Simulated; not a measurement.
# Bi3C: what a guessed cell relaxes into, part 2 of 2

The task: take a trial cell of Bi3C to zero force and stress.

DFT PBE, scalar-relativistic, plane waves, PAW. Earlier steps stand in the parts before.

### Step 4. Relaxation on the finer mesh

The end of the coarse run is made exact in the group found at a tolerance of 0.06 Å and reduced to its primitive cell.

File input.yaml:

```yaml
crystal:
  lattice:
    - [0.0, 3.7447014143, 3.7447014143]
    - [3.7447014143, 0.0, 3.7447014143]
    - [3.7447014143, 3.7447014143, 0.0]
  atoms:
    - { symbol: Bi, position: [0.25, 0.25, 0.25] }
    - { symbol: Bi, position: [0.5, 0.5, 0.5] }
    - { symbol: Bi, position: [0.75, 0.75, 0.75] }
    - { symbol: C, position: [0.0, 0.0, 0.0] }
basis:
  ecutwfc: 420
kpoints:
  mp_grid: { grid: [12, 12, 12] }
hamiltonian:
  xc: pbe
scf:
  occupations: { method: gaussian, width: 0.1 }
output:
  forces: true
  stress: true
  eigenvalues: true
  write_density: true
  write_potential: true
  elf: true
  volumetric_format: npy
relax:
  adjacent_minimum: "off"
  f_tol: 0.01
  max_steps: 80
  cell: { stress_tol: 0.05 }
```

Launch:

```console
$ dft run input.yaml --threads 1 --pin off --max-ram 2048MiB --backend cpu --events-out ev --progress --plain --runs-dir out
```

The log of the run:

```text
Warning: RAYON_NUM_THREADS=1 ignored (pool sized by the plan → 1); use --threads N
Engine: dft, aarch64-unknown-linux-gnu
Pseudopotentials: kind: paw
Pseudopotential: Bi, paw, valence charge 15, recommended cutoff 420 eV (normal), Bi.paw
Pseudopotential: C, paw, valence charge 4, recommended cutoff 420 eV (normal), C.paw
Functional definition: PBE
  parameter kappa = 0.804
  parameter beta = 0.06672455060314922
  exchange = pbe_x(kappa = kappa, mu = beta*pi^2/3)
  correlation = pbe_c(beta = beta)
Crystal: 4 atoms, lattice volume = 105.022 Å³
Basis set: ecut = 420 eV, 2085 PW (Γ), exchange–correlation on 72×72×72 points (8 copies of the dense FFT grid, shifted against one another)
Bands: 30, of which v1, the nominal top of the filled ones, is band 25 counted from 1 (24 counted from 0)
Symmetry: 48 space group operations
Space group: Fm-3m (ITA 225), of the structure as read, at distance tolerance 4.7e-5 Å
k-points: 72 of 1728
Non-local potential: Bi, projectors of the file, l = 0: 2, l = 1: 2, l = 2: 2, l = 3: 2
Non-local potential: C, projectors of the file, l = 0: 2, l = 1: 2, l = 2: 1
PAW form: soft (Blöchl's): semilocal exchange-correlation on the pseudo side does not see the compensation charge
PAW one-centre angular grid: Bi, 590 points (default); XC on 64 Gauss nodes
PAW one-centre angular grid: C, 110 points (default); XC on 64 Gauss nodes
Initial density: superposition of atomic densities (neutral atoms: chi_scale 0, normalization atom), corrected by the library's trained network
Initial wavefunctions: pseudopotential atomic-orbital guess
Functional: x = pbe(κ = 0.804, μ = 0.2195149727645171), c = pbe(β = 0.06672455060314922)
SCF iter   1: F=—  HF=-37434.592556 eV  |F-HF|=—  |Δ(HF+E_count)|=         —  Δρ=3.08e-3  dr2=2.42e-2  ethr=1.77e-3  ⟨swp⟩=7.3  Hψ=10041  notcnv=0
preconditioner: auto → Kerker (q_TF=auto, 2.403 Å⁻¹)  [metal: Δε(μ)=0.008 eV  Ē_g=18.173 eV  σ=0.100 eV  W_gap=0.04  n_scr=26 (ndim 8)  ℏωp=25.4 eV  f_vac=0.000  D(μ)=3.96/eV (n_scr^D=26)]
SCF iter   2: F=—  HF=-37434.589877 eV  |F-HF|=—  |Δ(HF+E_count)|=   2.68e-3  Δρ=1.56e-3  dr2=6.28e-3  ethr=4.95e-5  ⟨swp⟩=1.0  Hψ=2740  notcnv=0
SCF iter   3: F=—  HF=-37434.589549 eV  |F-HF|=—  |Δ(HF+E_count)|=   3.28e-4  Δρ=2.60e-4  dr2=5.67e-5  ethr=1.28e-5  ⟨swp⟩=1.9  Hψ=2223  notcnv=0
SCF iter   4: F=—  HF=-37434.589576 eV  |F-HF|=—  |Δ(HF+E_count)|=   2.66e-5  Δρ=1.02e-4  dr2=1.51e-5  ethr=1.16e-7  ⟨swp⟩=2.4  Hψ=3941  notcnv=0
SCF iter   5: F=—  HF=-37434.589577 eV  |F-HF|=—  |Δ(HF+E_count)|=   1.54e-6  Δρ=2.80e-5  dr2=8.83e-7  ethr=3.09e-8  ⟨swp⟩=2.0  Hψ=2636  notcnv=0
SCF iter   6: F=-37434.589577 eV  HF=-37434.589577 eV  |F-HF|=6.45e-9  |Δ(HF+E_count)|=   1.20e-7  Δρ=6.40e-6  dr2=2.17e-8  ethr=2.04e-10  ⟨swp⟩=13.1  Hψ=19823  notcnv=0
SCF 1 converged in 6 iterations: F = -37434.589577 eV  dr2 = 2.17e-8
  Residual-converged pass: ⟨swp⟩=1.1  Hψ=2455  notcnv=0  max |occ|·‖R‖ = 7.1e-9 eV (tolerance 1.0e-8 eV)  dr2=2.17e-8  dr2_onsite=4.82e-9  max |Δocc| = 2.3e-10
relax step   1: F+E_penalty+E_count = -37434.58957724 eV  Δ(F+E_penalty+E_count) = +0.000e0 eV  max|allowed force component| = 1.272e-17 eV/Å  Δτ_max = 0.0000 Å  P = -1.216 GPa  Ω = 105.022 Å³  (6 SCF iters, dr2 threshold 1.00e-7 eV, accepted)
Crystal: 4 atoms, lattice volume = 100.892 Å³
Basis set: ecut = 420 eV, 1989 PW (Γ), exchange–correlation on 72×72×72 points (8 copies of the dense FFT grid, shifted against one another)
Initial density: handed on by an earlier stage of this run
Initial wavefunctions: those handed on with the density
iter 1 solved again at ethr=4.08e-5 eV; its pass at ethr=3.10e-3 eV (dr2=2.00e-2 eV) is discarded
SCF iter   1: F=—  HF=-37434.595101 eV  |F-HF|=—  |Δ(HF+E_count)|=         —  Δρ=2.87e-3  dr2=1.98e-2  ethr=4.08e-5  ⟨swp⟩=1.4  Hψ=11425  notcnv=0
preconditioner: auto → Kerker (q_TF=auto, 2.419 Å⁻¹)  [metal: Δε(μ)=0.006 eV  Ē_g=18.321 eV  σ=0.100 eV  W_gap=0.03  n_scr=26 (ndim 8)  ℏωp=25.9 eV  f_vac=0.000  D(μ)=3.96/eV (n_scr^D=26)]
SCF iter   2: F=—  HF=-37434.593611 eV  |F-HF|=—  |Δ(HF+E_count)|=   1.49e-3  Δρ=1.45e-3  dr2=5.31e-3  ethr=4.04e-5  ⟨swp⟩=1.0  Hψ=2162  notcnv=0
SCF iter   3: F=—  HF=-37434.593034 eV  |F-HF|=—  |Δ(HF+E_count)|=   5.77e-4  Δρ=1.20e-4  dr2=9.30e-6  ethr=1.08e-5  ⟨swp⟩=1.7  Hψ=2255  notcnv=0
SCF iter   4: F=—  HF=-37434.593039 eV  |F-HF|=—  |Δ(HF+E_count)|=   4.91e-6  Δρ=1.92e-5  dr2=3.83e-7  ethr=1.90e-8  ⟨swp⟩=2.2  Hψ=2881  notcnv=0
iter 5 did not close the SCF: its close was put off for the readings that it lacked (scf_convergence_deferred on its scf_iter line)
SCF iter   5: F=-37434.593039 eV  HF=-37434.593039 eV  |F-HF|=6.21e-9  |Δ(HF+E_count)|=   9.42e-8  Δρ=4.25e-6  dr2=1.01e-8  ethr=7.82e-10  ⟨swp⟩=2.4  Hψ=3784  notcnv=0
SCF iter   6: F=-37434.593039 eV  HF=-37434.593039 eV  |F-HF|=2.76e-10  |Δ(HF+E_count)|=   8.26e-9  Δρ=6.79e-7  dr2=5.01e-10  ethr=2.06e-11  ⟨swp⟩=6.3  Hψ=14413  notcnv=0
SCF 2 converged in 6 iterations: F = -37434.593039 eV  dr2 = 5.01e-10
relax step   2: F+E_penalty+E_count = -37434.59303912 eV  Δ(F+E_penalty+E_count) = -3.462e-3 eV  max|allowed force component| = 4.626e-17 eV/Å  Δτ_max = 0.0000 Å  P = +1.174 GPa  Ω = 100.892 Å³  energy of the carried Pulay correction = +1.841e-3 eV  (6 SCF iters, dr2 threshold 4.00e-7 eV, accepted)
Crystal: 4 atoms, lattice volume = 102.879 Å³
iter 1 solved again at ethr=1.05e-5 eV; its pass at ethr=3.10e-3 eV (dr2=5.17e-3 eV) is discarded
SCF iter   1: F=—  HF=-37434.599589 eV  |F-HF|=—  |Δ(HF+E_count)|=         —  Δρ=1.45e-3  dr2=5.20e-3  ethr=1.05e-5  ⟨swp⟩=2.0  Hψ=11501  notcnv=0
preconditioner: auto → Kerker (q_TF=auto, 2.411 Å⁻¹)  [metal: Δε(μ)=0.003 eV  Ē_g=18.277 eV  σ=0.100 eV  W_gap=0.02  n_scr=26 (ndim 8)  ℏωp=25.6 eV  f_vac=0.000  D(μ)=4.05/eV (n_scr^D=26)]
SCF iter   2: F=—  HF=-37434.599201 eV  |F-HF|=—  |Δ(HF+E_count)|=   3.87e-4  Δρ=7.30e-4  dr2=1.38e-3  ethr=1.05e-5  ⟨swp⟩=1.0  Hψ=2163  notcnv=0
SCF iter   3: F=—  HF=-37434.599054 eV  |F-HF|=—  |Δ(HF+E_count)|=   1.48e-4  Δρ=6.36e-5  dr2=2.51e-6  ethr=2.82e-6  ⟨swp⟩=1.7  Hψ=2255  notcnv=0
SCF iter   4: F=—  HF=-37434.599061 eV  |F-HF|=—  |Δ(HF+E_count)|=   7.67e-6  Δρ=1.15e-5  dr2=1.95e-7  ethr=5.12e-9  ⟨swp⟩=2.2  Hψ=2881  notcnv=0
iter 5 did not close the SCF: its close was put off for the readings that it lacked (scf_convergence_deferred on its scf_iter line)
SCF iter   5: F=-37434.599061 eV  HF=-37434.599061 eV  |F-HF|=1.88e-9  |Δ(HF+E_count)|=   2.44e-8  Δρ=2.22e-6  dr2=2.75e-9  ethr=3.98e-10  ⟨swp⟩=2.6  Hψ=3626  notcnv=0
SCF iter   6: F=-37434.599061 eV  HF=-37434.599061 eV  |F-HF|=4.37e-11  |Δ(HF+E_count)|=   2.39e-9  Δρ=3.22e-7  dr2=1.11e-10  ethr=5.61e-12  ⟨swp⟩=6.0  Hψ=13471  notcnv=0
SCF 3 converged in 6 iterations: F = -37434.599061 eV  dr2 = 1.11e-10
relax step   3: F+E_penalty+E_count = -37434.59906146 eV  Δ(F+E_penalty+E_count) = -6.022e-3 eV  max|allowed force component| = 5.089e-17 eV/Å  Δτ_max = 0.0000 Å  P = -0.039 GPa  Ω = 102.879 Å³  energy of the carried Pulay correction = +9.458e-4 eV  (6 SCF iters, dr2 threshold 4.00e-7 eV, accepted)
Initial wavefunctions: pseudopotential atomic-orbital guess (no wavefunctions were taken with the density)
iter 1 solved again at ethr=5.15e-8 eV; its pass at ethr=3.10e-3 eV (dr2=2.52e-5 eV) is discarded
SCF iter   1: F=—  HF=-37434.598153 eV  |F-HF|=—  |Δ(HF+E_count)|=         —  Δρ=3.91e-5  dr2=5.03e-7  ethr=5.15e-8  ⟨swp⟩=3.6  Hψ=16785  notcnv=0
preconditioner: auto → Kerker (q_TF=auto, 2.411 Å⁻¹)  [metal: Δε(μ)=0.006 eV  Ē_g=18.268 eV  σ=0.100 eV  W_gap=0.04  n_scr=26 (ndim 8)  ℏωp=25.6 eV  f_vac=0.000  D(μ)=4.02/eV (n_scr^D=26)]
SCF iter   2: F=—  HF=-37434.598167 eV  |F-HF|=—  |Δ(HF+E_count)|=   1.37e-5  Δρ=2.01e-5  dr2=9.98e-8  ethr=1.03e-9  ⟨swp⟩=2.2  Hψ=2979  notcnv=0
SCF iter   3: F=—  HF=-37434.598167 eV  |F-HF|=—  |Δ(HF+E_count)|=   1.75e-7  Δρ=2.48e-6  dr2=1.42e-9  ethr=2.04e-10  ⟨swp⟩=2.0  Hψ=2839  notcnv=0
SCF iter   4: F=—  HF=-37434.598167 eV  |F-HF|=—  |Δ(HF+E_count)|=   3.17e-9  Δρ=3.92e-7  dr2=1.94e-10  ethr=2.91e-12  ⟨swp⟩=2.0  Hψ=3021  notcnv=0
iter 5 did not close the SCF: its close was put off for the readings that it lacked (scf_convergence_deferred on its scf_iter line)
SCF iter   5: F=-37434.598167 eV  HF=-37434.598167 eV  |F-HF|=2.18e-11  |Δ(HF+E_count)|=  3.64e-11  Δρ=5.39e-8  dr2=1.88e-12  ethr=1.00e-12  ⟨swp⟩=1.3  Hψ=2182  notcnv=0
SCF iter   6: F=-37434.598167 eV  HF=-37434.598167 eV  |F-HF|=1.46e-11  |Δ(HF+E_count)|=  1.46e-11  Δρ=1.33e-8  dr2=2.78e-13  ethr=1.00e-12  ⟨swp⟩=5.5  Hψ=10618  notcnv=0
SCF 4 converged in 6 iterations: F = -37434.598167 eV  dr2 = 2.78e-13
relax step   4: F+E_penalty+E_count = -37434.59816732 eV  Δ(F+E_penalty+E_count) = +8.941e-4 eV  max|allowed force component| = 3.585e-17 eV/Å  Δτ_max = 0.0000 Å  P = -0.045 GPa  Ω = 102.879 Å³  stress off target by 4.48e-2 GPa  SCF on the basis re-selected at this cell (its energy is not comparable with the rows above)  (6 SCF iters)
basis re-selected at this cell: Δ(F+E_penalty+E_count) = +8.941e-4 eV, ΔP = -0.006 GPa vs the last step (what re-selecting the basis moved, of the pressure what is left beyond the Pulay correction that the steps carried, after the strain that the cell walked since its last selection, with what the two solves' SCF thresholds leave and, on support functions, any second-order correction that the steps lacked; it is no measure of the basis error at this ecutwfc). This SCF's stress stands 4.48e-2 GPa from its target on what of the cell is left free (relax.cell.stress_tol is 5.00e-2 GPa) and its largest allowed force component is 3.59e-17 eV/Å (relax.f_tol is 1.00e-2 eV/Å): within both
SCF converged after 6 iterations
Free energy (F): -37434.598167 eV
Harris-Foulkes:  -37434.598167 eV  (|F-HF|=1.46e-11)
Internal energy: -37434.578089 eV  (E = F + TS)
E sigma→0 (E₀):  -37434.588128 eV
Entropy (-TS):   -0.020079 eV (-5.020 meV/atom)
Fermi energy:    11.068609 eV
--- Per-component energies (eV) ---
  E_band       = -254.938204
  E_kinetic    = 980.399526
  E_local      = -4377.774802  (includes V_loc(G=0)·N_el)
  E_nonlocal   = 1708.972615
  E_hartree    = 1391.551100
  E_xc         = -498.777627
  E_vxc        = -487.921088  (∫ρ·V_xc dr)
  E_paw        = -32086.135940  (= ΣΔE_a)
  E_vpaw       = -861.715341  (= ΣTr[D̂ρ^β])
  E_aug_tail   = -0.001314  (compensation charges beyond the density's cutoff)
  E_ewald      = -4552.811646
  E_smearing   = -0.020079  (= −TS)
  E_closure    = -0.000000  (closes the sum)
  Σ components = -37434.598167   (vs F -37434.598167, Δ=0.00e0)
--- Forces (eV/Å), atoms counted from 1 ---
  atom   1  Bi    -0.00000000    -0.00000000     0.00000000
  atom   2  Bi     0.00000000    -0.00000000     0.00000000
  atom   3  Bi    -0.00000000     0.00000000    -0.00000000
  atom   4  C      0.00000000    -0.00000000    -0.00000000
  max |Σ_I F_I| component: 1.39e-17 eV/Å
--- Stress (GPa, compression-positive) ---
       -0.044813      -0.000000      -0.000000
       -0.000000      -0.044813      -0.000000
       -0.000000      -0.000000      -0.044813
  P = ⅓ Tr σ = -0.0448 GPa (-0.448 kbar)
--- Band table (eV; the first three rows and the last of 72) ---
  k-point 0: bands = ["-12.0669", "-12.0669", "-12.0497", "-12.0497", "-12.0497", "-11.9862", "-11.9862", "-11.9862", "-11.8985", "-11.8985", "-11.8370", "-11.8370", "-11.8017", "-11.8017", "-11.8017", "-2.7138", "1.5828", "2.3625", "3.7803", "8.9582", "8.9582", "8.9582", "9.0180", "9.0180", "9.0180", "9.8915", "9.8915", "9.8915", "15.7720", "15.7720"]
  k-point 1: bands = ["-12.0637", "-12.0637", "-12.0531", "-12.0528", "-12.0528", "-11.9841", "-11.9841", "-11.9796", "-11.9008", "-11.9008", "-11.8380", "-11.8380", "-11.8055", "-11.8004", "-11.8004", "-2.6608", "1.5292", "2.3087", "3.6933", "8.2752", "8.5891", "8.5891", "9.3756", "9.3756", "9.8347", "9.9145", "9.9145", "10.2480", "15.5260", "15.6364"]
  k-point 2: bands = ["-12.0609", "-12.0609", "-12.0584", "-12.0540", "-12.0540", "-11.9789", "-11.9789", "-11.9657", "-11.9075", "-11.9075", "-11.8412", "-11.8412", "-11.8153", "-11.7967", "-11.7967", "-2.5027", "1.3558", "2.1533", "3.4831", "7.9232", "8.2695", "8.2695", "9.3936", "9.3936", "10.2779", "10.2779", "10.4918", "11.3389", "14.6859", "15.4657"]
  k-point 71: bands = ["-12.0917", "-12.0667", "-12.0667", "-11.9995", "-11.9906", "-11.9874", "-11.9874", "-11.9451", "-11.9274", "-11.9274", "-11.8757", "-11.8599", "-11.8131", "-11.8131", "-11.7647", "-0.1688", "0.0771", "0.0771", "2.1422", "7.1932", "8.1235", "8.1235", "8.5536", "11.8559", "11.8559", "13.0066", "13.2760", "13.3411", "14.0514", "14.4249"]
--- Relaxed structure (3 steps of the walk, 3 accepted, 1 SCFs on fresh bases) ---
  F+E_penalty+E_count = -37434.59816732 eV   max|allowed force component| = 3.585e-17 eV/Å   (the final SCF, on the basis selected at the relaxed cell)
  cell:  # Å, volume = 102.8794 Å³
    - [-2.2929174148030154e-34, 3.719056363609704, 3.719056363609704]
    - [3.719056363609704, 2.5476860164477947e-35, 3.719056363609704]
    - [3.719056363609704, 3.719056363609704, -2.547686016447795e-34]
  atoms:
    - { symbol: Bi, position: [0.25, 0.25, 0.25] }
    - { symbol: Bi, position: [0.5, 0.5, 0.5] }
    - { symbol: Bi, position: [0.7500000000000001, 0.7500000000000001, 0.7500000000000001] }
    - { symbol: C, position: [-7.811244565460855e-34, 1.8760890758176801e-34, 5.009477319551845e-34] }
```

Wall time 43 s (1 thread of Arm Neoverse V2, shared host); peak memory 0.48 GiB.

Relaxation path:

```
step  E - E(step 1) (eV/cell)  largest force component (eV/Å)  pressure (GPa)  volume (Å³)
   1                   0.0000                          0.0000           -1.22       105.02
   2                  -0.0035                          0.0000            1.17       100.89
   3                  -0.0095                          0.0000           -0.04       102.88
   4                  -0.0086                          0.0000           -0.04       102.88
```

Step 1 is the start. Step 4 repeats the geometry before it on a plane-wave basis chosen anew for that cell, so its energy need not be comparable with the rows above.

Lengths and angles in the start's conventional setting:

|  | before | after | change |
| --- | --- | --- | --- |
| a (Å) | 7.489 | 7.438 | -0.7 % |
| b (Å) | 7.489 | 7.438 | -0.7 % |
| c (Å) | 7.489 | 7.438 | -0.7 % |
| volume (Å³/atom) | 26.26 | 25.72 | -2.0 % |
| shortest distance (Å) | 3.243 | 3.221 | -0.7 % |
| space group (0.01 Å) | Fm-3m | Fm-3m | same |

The run keeps the 48 symmetry operations of the start, so it could not have lowered the symmetry.

The maps below are laid out on this run's own conventional cell (a, b, c = 7.438, 7.438, 7.438 Å).

Density in a lattice plane of the grid's cell (edges 7.44 and 7.44 Å, at 0.000 of the third edge), which holds Bi and C.

Ten even steps from ' ' (0.07 e/Å³) to '@' (7.93 e/Å³):
```
....                --**##**--                ..
                      ::::::                    
                                                
                                                
                                                
                                                
                                                
::::                                          ::
##**--                ......                --**
@@%%==..            ..........            ..==%%
##**--                ......                --**
::::                                          ::
                                                
                                                
                                                
                                                
                                                
                      ::::::                    
....                --**##**--                ..
......            ..==%%@@%%==..            ....
```
Columns run along the first of these edges and rows up along the second, over one cell in 24 and 20 even steps from the bottom left corner. Atoms in the plane (fractional): Bi at (0.00, 0.50), Bi at (0.50, 1.00), C at (0.00, 0.00), C at (0.50, 0.50).

ELF in the same plane.

Ten even steps from ' ' (0.07) to '@' (0.84):
```
**%%@@%%--    ::--====..  ..====--::    --%%@@%%
@@@@%%++..    ..--==============--..    ..++%%@@
**++--....  ....::--==========--::....  ....--++
....        ......::::::::::::::......        ..
        ..........              ..........      
::::::::......        ......        ......::::::
======--::....  ....--++**++--....  ....::--====
========--..    ..++%%@@@@@@%%++..    ..--======
  ..====--::    --%%@@%%**%%@@%%--    ::--====..
==  ::==--::    ==%%@@++  ++@@%%==    ::--==::  
  ..====--::    --%%@@%%**%%@@%%--    ::--====..
========--..    ..++%%@@@@@@%%++..    ..--======
======--::....  ....--++**++--....  ....::--====
::::::::......        ......        ......::::::
        ..........              ..........      
....        ......::::::::::::::......        ..
**++--....  ....::--==========--::....  ....--++
@@@@%%++..    ..--==============--..    ..++%%@@
**%%@@%%--    ::--====..  ..====--::    --%%@@%%
  ++@@%%==    ::--==::  ==  ::==--::    ==%%@@++
```
Columns run along the first of these edges and rows up along the second, over one cell in 24 and 20 even steps from the bottom left corner. Atoms in the plane (fractional): Bi at (0.00, 0.50), Bi at (0.50, 1.00), C at (0.00, 0.00), C at (0.50, 0.50).

Both are smooth fields of the valence electrons: close to the nuclei they are not physical.

Maxima of ELF outside the ion cores: 0.84 in the shell around C, 0.7 Å from C.

### Step 5. Changing settings: dispersion d3bj

File input.yaml:

```yaml
crystal:
  lattice:
    - [0.0, 3.7190563636, 3.7190563636]
    - [3.7190563636, 0.0, 3.7190563636]
    - [3.7190563636, 3.7190563636, 0.0]
  atoms:
    - { symbol: Bi, position: [0.25, 0.25, 0.25] }
    - { symbol: Bi, position: [0.5, 0.5, 0.5] }
    - { symbol: Bi, position: [0.75, 0.75, 0.75] }
    - { symbol: C, position: [0.0, 0.0, 0.0] }
basis:
  ecutwfc: 420
kpoints:
  mp_grid: { grid: [12, 12, 12] }
hamiltonian:
  xc: pbe
  dispersion: d3bj
scf:
  occupations: { method: gaussian, width: 0.1 }
output:
  forces: true
  eigenvalues: true
  stress: true
```

Launch:

```console
$ dft run input.yaml --threads 1 --pin off --max-ram 2048MiB --backend cpu --events-out ev --progress --plain --runs-dir out
```

The log of the run, cut to the lines that bear on the results:

```text
Warning: RAYON_NUM_THREADS=1 ignored (pool sized by the plan → 1); use --threads N
[...]
Pseudopotentials: kind: paw
Pseudopotential: Bi, paw, valence charge 15, recommended cutoff 420 eV (normal), Bi.paw
Pseudopotential: C, paw, valence charge 4, recommended cutoff 420 eV (normal), C.paw
Functional definition: PBE
[...]
Crystal: 4 atoms, lattice volume = 102.879 Å³
Basis set: ecut = 420 eV, 1989 PW (Γ), exchange–correlation on 72×72×72 points (8 copies of the dense FFT grid, shifted against one another)
Bands: 30, of which v1, the nominal top of the filled ones, is band 25 counted from 1 (24 counted from 0)
Symmetry: 48 space group operations
Space group: Fm-3m (ITA 225), of the structure as read, at distance tolerance 4.7e-5 Å
k-points: 72 of 1728
[...]
SCF iter   1: F=—  HF=-37436.413674 eV  |F-HF|=—  |Δ(HF+E_count)|=         —  Δρ=3.62e-3  dr2=3.27e-2  ethr=1.77e-3  ⟨swp⟩=7.3  Hψ=10048  notcnv=0
[...]
SCF iter   6: F=-37436.409945 eV  HF=-37436.409945 eV  |F-HF|=9.09e-10  |Δ(HF+E_count)|=   9.92e-8  Δρ=4.71e-6  dr2=1.12e-8  ethr=2.04e-10  ⟨swp⟩=8.7  Hψ=10704  notcnv=0
[...]
SCF converged after 6 iterations
Free energy (F): -37436.409945 eV
[...]
E sigma→0 (E₀):  -37436.399906 eV
Entropy (-TS):   -0.020079 eV (-5.020 meV/atom)
Fermi energy:    11.068612 eV
[...]
--- Forces (eV/Å), atoms counted from 1 ---
  atom   1  Bi    -0.00000000     0.00000000    -0.00000000
  atom   2  Bi     0.00000000    -0.00000000     0.00000000
  atom   3  Bi    -0.00000000    -0.00000000    -0.00000000
  atom   4  C     -0.00000000     0.00000000     0.00000000
[...]
--- Stress (GPa, compression-positive) ---
       -2.752751       0.000000      -0.000000
        0.000000      -2.752751       0.000000
       -0.000000       0.000000      -2.752751
  P = ⅓ Tr σ = -2.7528 GPa (-27.528 kbar)
--- Band table (eV; the first three rows and the last of 72) ---
[...]
```

Wall time 8.2 s (1 thread of Arm Neoverse V2, shared host); peak memory 0.44 GiB.

| run | ending | energy change | pressure (GPa) | gap (eV) | force (eV/Å) | cycles | time |
| --- | --- | --- | --- | --- | --- | --- | --- |
| step 4 | converged | 0 | 0.0 | 0.00 | 0.00 | - | 43 s |
| variant | converged | -452.9 meV/atom (offset of the dispersion model) | -2.8 | 0.00 | 0.00 | 6 | 8.2 s |

Changing the dispersion term moves the energy by -452.9 meV/atom, and the pressure goes from 0.0 to -2.8 GPa. The dispersion term adds attraction between atoms and pulls the pressure down.

### Step 6. What came out

What follows sums up all 2 parts. Changes of volume or cell count from the first structure of part 1.

```
                              quantity                                                                      value
symmetry at the end (tolerance 0.05 Å)                                                space group Fm-3m (No. 225)
                     conventional cell  a = 7.438 Å, b = 7.438 Å, c = 7.438 Å, α = 90.00°, β = 90.00°, γ = 90.00°
                                volume                                                              25.72 Å³/atom
              energy over the elements                                                              +1.50 eV/atom
                       gap on the mesh                                                               none (metal)
```

**Reading.** The space group Fm-3m (No. 225) is kept, and the volume per atom shrinks by 12.8 % from the first guess. With a positive formation energy it can't be a ground state. No finished test with a distortion of lower symmetry is shown, so the end may be a saddle point. The runs treat Bi without spin-orbit coupling.
